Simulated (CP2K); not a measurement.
# TiBr2 under changes of volume

One of the cells (24.681 Å³/atom); the others are scaled copies at fixed shape and fractional positions:

```
CELL_PARAMETERS angstrom
3.62900 0.00000 0.00000
-1.81450 3.14281 0.00000
0.00000 0.00000 6.49200
ATOMIC_POSITIONS crystal
Br 0.66667 0.33333 0.75000
Br 0.33333 0.66667 0.25000
Ti 0.00000 0.00000 0.00000
```

* Program: CP2K 2026.2
* Functional: PBEsol
* Potentials or basis: POTENTIAL_UZH Br GTH-PBE-q7, Ti GTH-PBE-q12; TZVP-MOLOPT-PBE-GTH basis
* Density cutoff: 6123 eV
* k mesh: 8 × 8 × 4
* Occupations: fermi-dirac, width 0.05 eV
* Spin: no spin polarisation

| volume (Å³/atom) | energy over the lowest point (meV/atom) | pressure (GPa) | largest force (eV/Å) |
| --- | --- | --- | --- |
| 23.200 | 0.00 | -0.1 | 0.243 |
| 23.694 | 2.61 | -1.4 | 0.073 |
| 24.187 | 8.97 | -2.6 | 0.083 |
| 24.681 | 18.73 | -3.6 | 0.226 |
| 25.175 | 31.39 | -4.5 | 0.359 |
| 25.668 | 46.67 | -5.3 | 0.481 |
| 26.162 | ? | ? | ? |

Task: What does the run at 26.162 Å³/atom give?

Result: Energy over the lowest point 64.24 meV/atom; pressure -6.0 GPa; largest force 0.594 eV/Å.

Worked out: A Birch-Murnaghan fit of order 3 (a polynomial in V^(-2/3)) to the other rows has its minimum at 23.14 Å³/atom, just outside them, with B0 = V·E''(V) = 66 GPa and B' = 4.8 at fixed shape and positions, which overstates the stiffness. It gives 64.27 meV/atom at 26.162 Å³/atom, against the run's 64.24, and -dE/dV = -6.1 GPa, against -6.0.

Energies are extrapolated to zero smearing.

Caveats: the potentials were made for another functional, which shifts forces and pressure; the cell's inner coordinates are idealised or old, which leaves forces on the atoms; this functional lacks dispersion, which binds the layers, so the pressure and a relaxed spacing across them are unreliable; the basis of atomic orbitals isn't converged, which shifts pressures, moduli and gaps.

Run times: 7 timed runs behind this (PBEsol single point; inputs of 3 atoms) took 17 to 26 s of wall time each (median 21 s), on one thread of Arm Neoverse V2. Launch command: `OMP_NUM_THREADS=1 cp2k.psmp -i tibr2_eos.inp -o tibr2_eos.out`. The hosts were shared, so the times are rough.
